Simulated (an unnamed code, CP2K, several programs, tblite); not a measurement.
Energy against volume for a 7-atom cell of InCuSnSe4 (I-4) from a materials database, at fixed shape and fractional coordinates, computed by several methods (PBE and r2SCAN, where shown, with plane waves in the unnamed code); the cell shown is that of r2SCAN. With free coordinates or axes held, a curve is too stiff, and on another method's shape its minimum isn't the method's own volume. The symmetry is I-4 (No. 82, tetragonal); conventional cell a = 5.779 Å, c = 11.353 Å, 27.08 Å³ an atom. Around In lie 4 Se at 2.61 Å; around Cu lie 4 Se at 2.42 Å; around Sn lie 4 Se at 2.57 Å; around Se lie 1 Cu at 2.42 Å and 1 Sn at 2.57 Å and 1 In at 2.61 Å. Spin-unpolarised throughout; all numbers are computed. Energies count from each curve's lowest point; fits are third-order Birch-Murnaghan.

```
CELL_PARAMETERS angstrom
-2.88953 2.88953 5.67669
2.88953 -2.88953 5.67669
2.88953 2.88953 -5.67669
ATOMIC_POSITIONS crystal
In 0.75000 0.25000 0.50000
Cu 0.25000 0.75000 0.50000
Sn 0.50000 0.50000 0.00000
Se 0.63027 0.65904 0.53087
Se 0.12816 0.09939 0.46913
Se 0.90061 0.36973 0.02877
Se 0.34096 0.87184 0.97123
```

PBE/DZVP (CP2K), on the shape of the cell shown:
```
V (Å³/atom)  E (meV/atom)
     23.834        159.94
     25.459         59.10
     27.084         10.70
     28.709          0.00
     30.334         16.60
```
V₀ = 28.45 Å³ an atom and B₀ = 49 GPa.

GFN2-xTB (tblite), on the shape of the cell shown, as a cluster of 56 atoms at the zone centre:
```
V (Å³/atom)  E (meV/atom)
     23.834        120.99
     25.459         43.70
     27.084          7.49
     28.709          0.00
     30.334         11.93
```
V₀ = 28.43 Å³ an atom and B₀ = 36 GPa.

Q: PBE, on the shape of its own relaxed cell, gives
```
V (Å³/atom)  E (meV/atom)
     26.356         17.82
     27.197          4.19
     28.038          0.00
     28.879          3.73
     29.721         14.12
```
What equilibrium volume and bulk modulus follow?

A: V₀ = 28.04 Å³ an atom and B₀ = 50 GPa.

PBE/SZV (CP2K), on the shape of the cell shown:
```
V (Å³/atom)  E (meV/atom)
     23.834        352.51
     25.459        185.14
     27.084         80.82
     28.709         23.04
     30.334          0.00
```
The lowest point is an end point, so the minimum isn't bracketed.

Q: r2SCAN, on the shape of its own relaxed cell, gives
```
V (Å³/atom)  E (meV/atom)
     25.459         19.70
     26.271          4.57
     27.084          0.00
     27.896          4.32
     28.709         16.12
```
What equilibrium volume and bulk modulus follow?

A: V₀ = 27.07 Å³ an atom and B₀ = 58 GPa.

Wall times, where recorded: PBE single point in the unnamed code (5 runs, 7 atoms), 18 to 19 s each on 2 threads; r2SCAN single point in the unnamed code (5 runs, 7 atoms), 38 to 44 s each on 2 threads. They ran on Arm Neoverse V2. The times give a sense of scale, and aren't a controlled comparison. The hosts were shared, and the unnamed code was a development build.
